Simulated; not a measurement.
# Co2Si: one candidate structure, part 3 of 3

Aim: relax Co2Si from this start, structure reported for this formula (Pnma, No. 62), and see where it ends.

DFT PBE, scalar-relativistic, plane waves, PAW. The steps go on from the part before.

### Step 4. Full relaxation

input.yaml reads:

```yaml
crystal:
  lattice:
    - [4.8869975916, 0.0, 0.0]
    - [0.0, 3.7128670766, 0.0]
    - [0.0, 0.0, 7.0380152603]
  atoms:
    - { symbol: Co, position: [0.9641065348, 0.75, 0.2175096888], spin: 0.42 }
    - { symbol: Co, position: [0.0358934652, 0.25, 0.7824903112], spin: 0.42 }
    - { symbol: Co, position: [0.5358934652, 0.25, 0.7175096888], spin: 0.42 }
    - { symbol: Co, position: [0.4641065348, 0.75, 0.2824903112], spin: 0.42 }
    - { symbol: Co, position: [0.8266036356, 0.75, 0.5644671326], spin: 0.42 }
    - { symbol: Co, position: [0.1733963644, 0.25, 0.4355328674], spin: 0.42 }
    - { symbol: Co, position: [0.6733963644, 0.25, 0.0644671326], spin: 0.42 }
    - { symbol: Co, position: [0.3266036356, 0.75, 0.9355328674], spin: 0.42 }
    - { symbol: Si, position: [0.296969327, 0.75, 0.6057779034] }
    - { symbol: Si, position: [0.703030673, 0.25, 0.3942220966] }
    - { symbol: Si, position: [0.203030673, 0.25, 0.1057779034] }
    - { symbol: Si, position: [0.796969327, 0.75, 0.8942220966] }
basis:
  ecutwfc: 420
kpoints:
  mp_grid: { grid: [8, 10, 6] }
hamiltonian:
  xc: pbe
scf:
  occupations: { method: gaussian, width: 0.1 }
output:
  forces: true
  stress: true
  eigenvalues: true
  populations: true
magnetization:
  spin_polarized: true
relax:
  adjacent_minimum: "off"
  f_tol: 0.01
  max_steps: 80
  cell: { stress_tol: 0.05 }
```

On the command line:

```console
$ dft run input.yaml --threads 4 --pin off --max-ram 8192MiB --backend cpu --events-out ev --progress --plain --runs-dir out
```

The program printed:

```text
Warning: RAYON_NUM_THREADS=4 ignored (pool sized by the plan → 4); use --threads N
Engine: dft, aarch64-unknown-linux-gnu
Pseudopotentials: kind: paw
Pseudopotential: Co, paw, valence charge 17, recommended cutoff 420 eV (normal), Co.paw
Pseudopotential: Si, paw, valence charge 4, recommended cutoff 420 eV (normal), Si.paw
Functional definition: PBE
  parameter kappa = 0.804
  parameter beta = 0.06672455060314922
  exchange = pbe_x(kappa = kappa, mu = beta*pi^2/3)
  correlation = pbe_c(beta = beta)
Crystal: 12 atoms, lattice volume = 127.703 Å³
Basis set: ecut = 420 eV, 2491 PW (Γ), exchange–correlation on 72×50×96 points (8 copies of the dense FFT grid, shifted against one another)
Bands: 94, of which v1, the nominal top of the filled ones, is band 76 counted from 1 (75 counted from 0)
Symmetry: 8 space group operations
Space group: Pnma (ITA 62), of the structure as read, at distance tolerance 5.0e-5 Å
Magnetic group: BNS 62.441 (UNI 539), of the structure as read, at distance tolerance 5.0e-5 Å
k-points: 120 of 480
Non-local potential: Co, projectors of the file, l = 0: 3, l = 1: 2, l = 2: 3, l = 3: 1
Non-local potential: Si, projectors of the file, l = 0: 2, l = 1: 2, l = 2: 2
PAW form: soft (Blöchl's): semilocal exchange-correlation on the pseudo side does not see the compensation charge
PAW one-centre angular grid: Co, 590 points (default); XC on 64 Gauss nodes
PAW one-centre angular grid: Si, 110 points (default); XC on 64 Gauss nodes
Initial density: superposition of atomic densities (chi_scale 0.1, normalization cell)
Starting moments: Σ|m| = 3.36 μB on 8 of 12 sites
Initial wavefunctions: pseudopotential atomic-orbital guess
Functional: x = pbe(κ = 0.804, μ = 0.2195149727645171), c = pbe(β = 0.06672455060314922)
SCF iter   1: F=—  HF=-43548.913624 eV  |F-HF|=—  |Δ(HF+E_count)|=         —  Δρ=5.88e-2 (↑5.16e-2 ↓5.88e-2)  dr2=8.49e0  dr2_m=4.27e-2  M=2.859 μB ∫|m|=3.295 μB  β_m=0.30  ethr=3.10e-3  ⟨swp⟩=5.6  Hψ=79330  notcnv=0  defer=103
Mixer restart at iter 1: flushing history
preconditioner: auto → Kerker (q_TF=auto, 2.809 Å⁻¹)  [metal: Δε(μ)=0.001 eV  Ē_g=6.412 eV  σ=0.100 eV  W_gap=0.00  n_scr=52 (ndim 8)  ℏωp=30.8 eV  f_vac=0.000  D(μ)=15.49/eV (n_scr^D=224)]
spin=Collinear: Kerker preconditioning applied to the charge; magnetization (m = ρ↑ − ρ↓) channel mixes plain (no charge-response kernel on spin).
SCF iter   2: F=—  HF=-43546.825771 eV  |F-HF|=—  |Δ(HF+E_count)|=    2.09e0  Δρ=1.86e-2 (↑1.42e-2 ↓1.86e-2)  dr2=6.93e-1  dr2_m=4.27e-2  M=2.932 μB ∫|m|=3.405 μB  β_m=0.32  ethr=3.10e-3  ⟨swp⟩=2.0  Hψ=34947  notcnv=0  defer=2217
SCF iter   3: F=—  HF=-43550.938049 eV  |F-HF|=—  |Δ(HF+E_count)|=    4.11e0  Δρ=1.53e-2 (↑1.53e-2 ↓1.47e-2)  dr2=8.54e-1  dr2_m=2.73e-2  M=2.908 μB ∫|m|=3.424 μB  β_m=0.66  ethr=4.56e-4  ⟨swp⟩=2.0  Hψ=24319  notcnv=0  defer=2217
SCF iter   4: F=—  HF=-43557.456418 eV  |F-HF|=—  |Δ(HF+E_count)|=    6.52e0  Δρ=1.72e-2 (↑1.71e-2 ↓1.72e-2)  dr2=1.46e0  dr2_m=6.31e-3  M=2.786 μB ∫|m|=3.420 μB  β_m=0.83  ethr=4.56e-4  ⟨swp⟩=2.0  Hψ=35223  notcnv=0  defer=2217
SCF iter   5: F=—  HF=-43557.803561 eV  |F-HF|=—  |Δ(HF+E_count)|=   3.47e-1  Δρ=1.25e-2 (↑1.25e-2 ↓9.41e-3)  dr2=3.17e-1  dr2_m=3.31e-3  M=2.629 μB ∫|m|=3.306 μB  β_m=0.78  ethr=4.56e-4  ⟨swp⟩=2.6  Hψ=45889  notcnv=0  defer=2259
SCF iter   6: F=—  HF=-43557.811965 eV  |F-HF|=—  |Δ(HF+E_count)|=   8.40e-3  Δρ=8.05e-3 (↑8.05e-3 ↓7.37e-3)  dr2=1.59e-1  dr2_m=1.99e-3  M=2.614 μB ∫|m|=3.289 μB  β_m=0.80  ethr=2.08e-4  ⟨swp⟩=2.0  Hψ=32737  notcnv=0  defer=2253
SCF iter   7: F=—  HF=-43557.814248 eV  |F-HF|=—  |Δ(HF+E_count)|=         —  Δρ=4.12e-3 (↑4.12e-3 ↓2.52e-3)  dr2=1.07e-2  dr2_m=9.93e-3  M=2.533 μB ∫|m|=3.195 μB  β_m=0.80  ethr=1.05e-4  ⟨swp⟩=2.0  Hψ=31269  notcnv=0  defer=2248
Mixer restart at iter 7: flushing history
SCF iter   8: F=—  HF=-43557.821560 eV  |F-HF|=—  |Δ(HF+E_count)|=   7.31e-3  Δρ=2.63e-3 (↑1.88e-3 ↓2.63e-3)  dr2=7.96e-3  dr2_m=1.67e-3  M=2.529 μB ∫|m|=3.178 μB  β_m=0.78  ethr=7.02e-6  ⟨swp⟩=2.0  Hψ=43208  notcnv=0  defer=2244
SCF iter   9: F=—  HF=-43557.819513 eV  |F-HF|=—  |Δ(HF+E_count)|=   2.05e-3  Δρ=2.53e-3 (↑2.53e-3 ↓1.05e-3)  dr2=7.64e-3  dr2_m=1.45e-3  M=2.490 μB ∫|m|=3.133 μB  β_m=0.71  ethr=5.24e-6  ⟨swp⟩=2.0  Hψ=44362  notcnv=0  defer=2238
SCF iter  10: F=—  HF=-43557.818097 eV  |F-HF|=—  |Δ(HF+E_count)|=   1.42e-3  Δρ=4.23e-4 (↑1.45e-4 ↓4.23e-4)  dr2=1.42e-4  dr2_m=6.23e-5  M=2.479 μB ∫|m|=3.111 μB  β_m=0.85  ethr=5.03e-6  ⟨swp⟩=2.0  Hψ=31809  notcnv=0  defer=2238
SCF iter  11: F=—  HF=-43557.818209 eV  |F-HF|=—  |Δ(HF+E_count)|=   1.12e-4  Δρ=4.05e-4 (↑3.78e-4 ↓4.05e-4)  dr2=3.70e-4  dr2_m=3.33e-5  M=2.467 μB ∫|m|=3.095 μB  β_m=0.85  ethr=9.34e-8  ⟨swp⟩=2.0  Hψ=40614  notcnv=0  defer=2238
SCF iter  12: F=—  HF=-43557.818167 eV  |F-HF|=—  |Δ(HF+E_count)|=   4.20e-5  Δρ=1.18e-4 (↑1.08e-4 ↓1.18e-4)  dr2=1.33e-5  dr2_m=8.82e-6  M=2.459 μB ∫|m|=3.084 μB  β_m=0.93  ethr=9.34e-8  ⟨swp⟩=2.0  Hψ=40447  notcnv=0  defer=2238
SCF iter  13: F=—  HF=-43557.818178 eV  |F-HF|=—  |Δ(HF+E_count)|=   1.03e-5  Δρ=2.14e-4 (↑2.14e-4 ↓1.15e-4)  dr2=8.41e-5  dr2_m=3.06e-6  M=2.456 μB ∫|m|=3.080 μB  β_m=0.93  ethr=8.74e-9  ⟨swp⟩=2.0  Hψ=40566  notcnv=0  defer=2238
SCF iter  14: F=—  HF=-43557.818168 eV  |F-HF|=—  |Δ(HF+E_count)|=   9.48e-6  Δρ=4.01e-5 (↑1.40e-5 ↓4.01e-5)  dr2=8.41e-7  dr2_m=7.08e-7  M=2.456 μB ∫|m|=3.080 μB  β_m=0.90  ethr=8.74e-9  ⟨swp⟩=2.0  Hψ=40501  notcnv=0  defer=2238
SCF iter  15: F=—  HF=-43557.818168 eV  |F-HF|=—  |Δ(HF+E_count)|=   2.00e-7  Δρ=1.18e-5 (↑8.41e-6 ↓1.18e-5)  dr2=3.49e-7  dr2_m=7.52e-9  M=2.455 μB ∫|m|=3.078 μB  β_m=0.95  ethr=5.53e-10  ⟨swp⟩=2.2  Hψ=31510  notcnv=0  defer=2238
SCF iter  16: F=—  HF=-43557.818168 eV  |F-HF|=—  |Δ(HF+E_count)|=   4.82e-8  Δρ=3.54e-6 (↑3.54e-6 ↓2.65e-6)  dr2=3.85e-8  dr2_m=2.96e-10  M=2.455 μB ∫|m|=3.078 μB  β_m=0.98  ethr=2.30e-10  ⟨swp⟩=2.0  Hψ=29638  notcnv=0  defer=2238
SCF iter  17: F=—  HF=-43557.818168 eV  |F-HF|=—  |Δ(HF+E_count)|=   2.51e-9  Δρ=2.93e-6 (↑2.80e-6 ↓2.93e-6)  dr2=3.14e-8  dr2_m=2.19e-11  M=2.455 μB ∫|m|=3.078 μB  β_m=0.96  ethr=2.53e-11  ⟨swp⟩=1.5  Hψ=28407  notcnv=0  defer=2238
SCF iter  18: F=-43557.818168 eV  HF=-43557.818168 eV  |F-HF|=1.29e-9  |Δ(HF+E_count)|=   1.97e-9  Δρ=6.11e-7 (↑6.11e-7 ↓5.18e-7)  dr2=1.35e-9  dr2_m=3.96e-12  M=2.455 μB ∫|m|=3.078 μB  ethr=2.07e-11  ⟨swp⟩=7.7  Hψ=80725  notcnv=0
SCF 1 converged in 18 iterations: F = -43557.818168 eV  dr2 = 1.35e-9
relax step   1: F+E_penalty+E_count = -43557.81816785 eV  Δ(F+E_penalty+E_count) = +0.000e0 eV  max|allowed force component| = 1.382e-2 eV/Å  Δτ_max = 0.0000 Å  P = -0.151 GPa  Ω = 127.703 Å³  (18 SCF iters, dr2 threshold 1.00e-7 eV, accepted)
[... 16 lines left out ...]
relax step   2: F+E_penalty+E_count = -43557.81831718 eV  Δ(F+E_penalty+E_count) = -1.493e-4 eV  max|allowed force component| = 8.875e-3 eV/Å  Δτ_max = 0.0006 Å  P = -0.076 GPa  Ω = 127.654 Å³  energy of the carried Pulay correction = +3.657e-5 eV  (8 SCF iters, dr2 threshold 1.40e-7 eV, accepted)
[... 13 lines left out ...]
relax step   3: F+E_penalty+E_count = -43557.81843423 eV  Δ(F+E_penalty+E_count) = -1.171e-4 eV  max|allowed force component| = 2.583e-3 eV/Å  Δτ_max = 0.0012 Å  P = +0.004 GPa  Ω = 127.594 Å³  energy of the carried Pulay correction = +8.158e-5 eV  (8 SCF iters, dr2 threshold 4.91e-8 eV, accepted)
[... 14 lines left out ...]
relax step   4: F+E_penalty+E_count = -43557.81835925 eV  Δ(F+E_penalty+E_count) = +7.498e-5 eV  max|allowed force component| = 2.600e-3 eV/Å  Δτ_max = 0.0000 Å  P = +0.004 GPa  Ω = 127.594 Å³  stress off target by 1.18e-2 GPa  SCF on the basis re-selected at this cell (its energy is not comparable with the rows above)  (8 SCF iters)
basis re-selected at this cell: Δ(F+E_penalty+E_count) = +7.498e-5 eV, ΔP = -0.001 GPa vs the last step (what re-selecting the basis moved, of the pressure what is left beyond the Pulay correction that the steps carried, after the strain that the cell walked since its last selection, with what the two solves' SCF thresholds leave and, on support functions, any second-order correction that the steps lacked; it is no measure of the basis error at this ecutwfc). This SCF's stress stands 1.18e-2 GPa from its target on what of the cell is left free (relax.cell.stress_tol is 5.00e-2 GPa) and its largest allowed force component is 2.60e-3 eV/Å (relax.f_tol is 1.00e-2 eV/Å): within both
SCF converged after 8 iterations
Magnetization: 2.3978 μB (77.1989 up, 74.8011 down)
Absolute magnetization: 3.0104 μB (∫|ρ↑−ρ↓|, with the PAW one-centre terms)
Spin contamination: 0.0496 ħ² per cell (⟨S²⟩ above its minimum at these occupations)
Per-site moments (μB) at R_I (Å): [(0.42589729766561285, 0.9607406740956947), (0.42589729766561374, 0.9607406740956947), (0.4258972976656138, 0.9607406740956947), (0.4258972976656131, 0.9607406740956947), (0.24473879536046766, 0.9449918456593103), (0.24473879536046783, 0.94499184565931), (0.24473879536046808, 0.9449918456593103), (0.2447387953604676, 0.9449918456593104), (-0.02131362759736718, 0.94499184565931), (-0.02131362759736679, 0.9449918456593103), (-0.02131362759736707, 0.9449918456593104), (-0.02131362759736729, 0.9449918456593103)]
Free energy (F): -43557.818359 eV
Harris-Foulkes:  -43557.818359 eV  (|F-HF|=1.46e-11)
Internal energy: -43557.767103 eV  (E = F + TS)
E sigma→0 (E₀):  -43557.792731 eV
Entropy (-TS):   -0.051257 eV (-4.271 meV/atom)
Fermi energy:    17.553753 eV
--- Per-component energies (eV) ---
  E_band       = -1898.531026
  E_kinetic    = 3833.478850
  E_local      = -26116.606573  (includes V_loc(G=0)·N_el)
  E_nonlocal   = 3743.495183
  E_hartree    = 11214.927695
  E_xc         = -1507.488921
  E_vxc        = -1848.744417  (∫ρ·V_xc dr)
  E_paw        = -14182.954450  (= ΣΔE_a)
  E_vpaw       = -3940.011373  (= ΣTr[D̂ρ^β])
  E_aug_tail   = 0.000809  (compensation charges beyond the density's cutoff)
  E_ewald      = -20542.619695
  E_smearing   = -0.051257  (= −TS)
  E_closure    = 0.000000  (closes the sum)
  Σ components = -43557.818359   (vs F -43557.818359, Δ=0.00e0)
--- Forces (eV/Å), atoms counted from 1 ---
  atom   1  Co     0.00061024     0.00000000     0.00055576
  atom   2  Co    -0.00061024    -0.00000000    -0.00055576
  atom   3  Co    -0.00061024    -0.00000000     0.00055576
  atom   4  Co     0.00061024     0.00000000    -0.00055576
  atom   5  Co     0.00037047    -0.00000000     0.00014966
  atom   6  Co    -0.00037047     0.00000000    -0.00014966
  atom   7  Co    -0.00037047     0.00000000     0.00014966
  atom   8  Co     0.00037047    -0.00000000    -0.00014966
  atom   9  Si     0.00260047     0.00000000     0.00003833
  atom  10  Si    -0.00260047     0.00000000    -0.00003833
  atom  11  Si    -0.00260047     0.00000000     0.00003833
  atom  12  Si     0.00260047    -0.00000000    -0.00003833
  max |Σ_I F_I| component: 3.47e-18 eV/Å
--- Stress (GPa, compression-positive) ---
        0.000068      -0.000000       0.000000
       -0.000000       0.011799      -0.000000
        0.000000      -0.000000      -0.001326
  P = ⅓ Tr σ = 0.0035 GPa (0.035 kbar)
--- Band table (eV; the first three rows and the last of 240) ---
  k-point 0 ↑: bands = ["-77.4454", "-77.4436", "-77.4244", "-77.4244", "-77.2983", "-77.2965", "-77.2908", "-77.2908", "-40.9285", "-40.9202", "-40.7609", "-40.7588", "-40.7269", "-40.7266", "-40.7130", "-40.6991", "-40.6911", "-40.6853", "-40.6795", "-40.6792", "-40.6246", "-40.6164", "-40.6119", "-40.6107", "-40.6056", "-40.6020", "-40.5820", "-40.5766", "-40.5731", "-40.5685", "-40.5630", "-40.5530", "5.2076", "7.6633", "7.9872", "9.8713", "11.4108", "11.6449", "12.5660", "12.7080", "13.0184", "13.3541", "13.4325", "13.5881", "13.8199", "13.9293", "14.0292", "14.0969", "14.2886", "14.4823", "14.6079", "14.7083", "14.9087", "14.9214", "15.2397", "15.3552", "15.7289", "15.7546", "15.8338", "15.9069", "16.0246", "16.0536", "16.2246", "16.3503", "16.4149", "16.4490", "16.4596", "16.6130", "16.7124", "16.7252", "16.7803", "17.0733", "17.0800", "17.0923", "17.2235", "17.3169", "17.4094", "17.4481", "17.8721", "18.2553", "19.1093", "19.4789", "19.9670", "20.9340", "20.9511", "21.3948", "21.6623", "21.7994", "22.7732", "23.1313", "23.4619", "23.9391", "24.4459", "24.6666"]
[... 3 lines left out ...]
--- Relaxed structure (3 steps of the walk, 3 accepted, 1 SCFs on fresh bases) ---
  F+E_penalty+E_count = -43557.81835925 eV   max|allowed force component| = 2.600e-3 eV/Å   (the final SCF, on the basis selected at the relaxed cell)
  cell:  # Å, volume = 127.5944 Å³
    - [4.883140955907941, 3.504423945374042e-34, 2.3362826302493615e-35]
    - [2.66246505044174e-34, 3.7112644479533494, -1.2939396582013782e-20]
    - [3.364600144745614e-35, -2.4527587097645363e-20, 7.040611312182087]
  atoms:
    - { symbol: Co, position: [0.9637407184525889, 0.7499999999999999, 0.21745408833442645] }
    - { symbol: Co, position: [0.036259281547411135, 0.25, 0.7825459116655734] }
    - { symbol: Co, position: [0.5362592815474112, 0.25, 0.7174540883344264] }
    - { symbol: Co, position: [0.46374071845258896, 0.7499999999999999, 0.28254591166557347] }
    - { symbol: Co, position: [0.8266389153394255, 0.7499999999999999, 0.5646641724488175] }
    - { symbol: Co, position: [0.17336108466057482, 0.25, 0.43533582755118244] }
    - { symbol: Co, position: [0.6733610846605748, 0.25, 0.06466417244881756] }
    - { symbol: Co, position: [0.32663891533942524, 0.7499999999999999, 0.9353358275511823] }
    - { symbol: Si, position: [0.2972487668967226, 0.7499999999999999, 0.6057060282323451] }
    - { symbol: Si, position: [0.7027512331032775, 0.25, 0.3942939717676548] }
    - { symbol: Si, position: [0.20275123310327745, 0.25, 0.10570602823234519] }
    - { symbol: Si, position: [0.7972487668967226, 0.7499999999999999, 0.8942939717676548] }
--- Löwdin populations: 12 sites ---
  site symbol       q [e]    m [muB]
     0     Co     16.6189     0.4296
     1     Co     16.6189     0.4296
     2     Co     16.6189     0.4296
     3     Co     16.6189     0.4296
     4     Co     16.6450     0.2439
     5     Co     16.6450     0.2439
     6     Co     16.6450     0.2439
     7     Co     16.6450     0.2439
     8     Si      4.2972    -0.0497
     9     Si      4.2972    -0.0497
    10     Si      4.2972    -0.0497
    11     Si      4.2972    -0.0497
  spilling = 0.011550 (of n_electrons = 152.000000)
```

Wall time 4.8 min (4 threads of an Arm CPU, shared host); peak memory 2.2 GiB.

Step by step:

| step | E - E(step 1) (eV/cell) | largest force component (eV/Å) | pressure (GPa) | volume (Å³) |
| --- | --- | --- | --- | --- |
| 1 | 0.0000 | 0.0138 | -0.15 | 127.70 |
| 2 | -0.0001 | 0.0089 | -0.08 | 127.65 |
| 3 | -0.0003 | 0.0026 | 0.00 | 127.59 |
| 4 | -0.0002 | 0.0026 | 0.00 | 127.59 |

Step 1 is the start. Step 4 repeats the geometry before it on a plane-wave basis chosen anew for that cell, so its energy need not be comparable with the rows above.

|  | before | after | change |
| --- | --- | --- | --- |
| a (Å) | 4.887 | 4.883 | -0.1 % |
| b (Å) | 3.713 | 3.711 | 0.0 % |
| c (Å) | 7.038 | 7.041 | 0.0 % |
| volume (Å³/atom) | 10.64 | 10.63 | -0.1 % |
| shortest distance (Å) | 2.291 | 2.291 | 0.0 % |
| space group (0.01 Å) | Pnma | Pnma | same |

The run keeps the 8 symmetry operations of the start, so it could not have lowered the symmetry.

Per atom:

```csv
atom,moment in the atom's sphere (μB),Löwdin electrons
Co1,0.43,16.62
Co2,0.43,16.62
Co3,0.43,16.62
Co4,0.43,16.62
Co5,0.24,16.64
Co6,0.24,16.64
Co7,0.24,16.64
Co8,0.24,16.64
Si9,-0.02,4.30
Si10,-0.02,4.30
Si11,-0.02,4.30
Si12,-0.02,4.30
```

The Löwdin counts miss 1.76 of the 152 electrons, which the atomic orbitals do not span, so they are no charges.

### Step 5. Results

The summary covers parts 1 to 3. Changes of volume or cell count from the first structure of part 1.

Formation energies count from the elements, computed with the same settings in runs not shown here.

| quantity | value |
| --- | --- |
| cell | a = 4.883 Å, b = 3.711 Å, c = 7.041 Å, α = 90.00°, β = 90.00°, γ = 90.00° |
| space group | Pnma (No. 62) |
| volume | 10.63 Å³/atom |
| gap on the mesh | none (metal) |
| formation energy from the elements | -0.445 eV/atom |
| largest moment | 0.43 μB |

The space group stayed Pnma, and from the first guess the volume went from 10.89 to 10.63 Å³/atom. With -0.44 eV/atom it lies under the elements, which doesn't yet make it stable against other compounds of them.
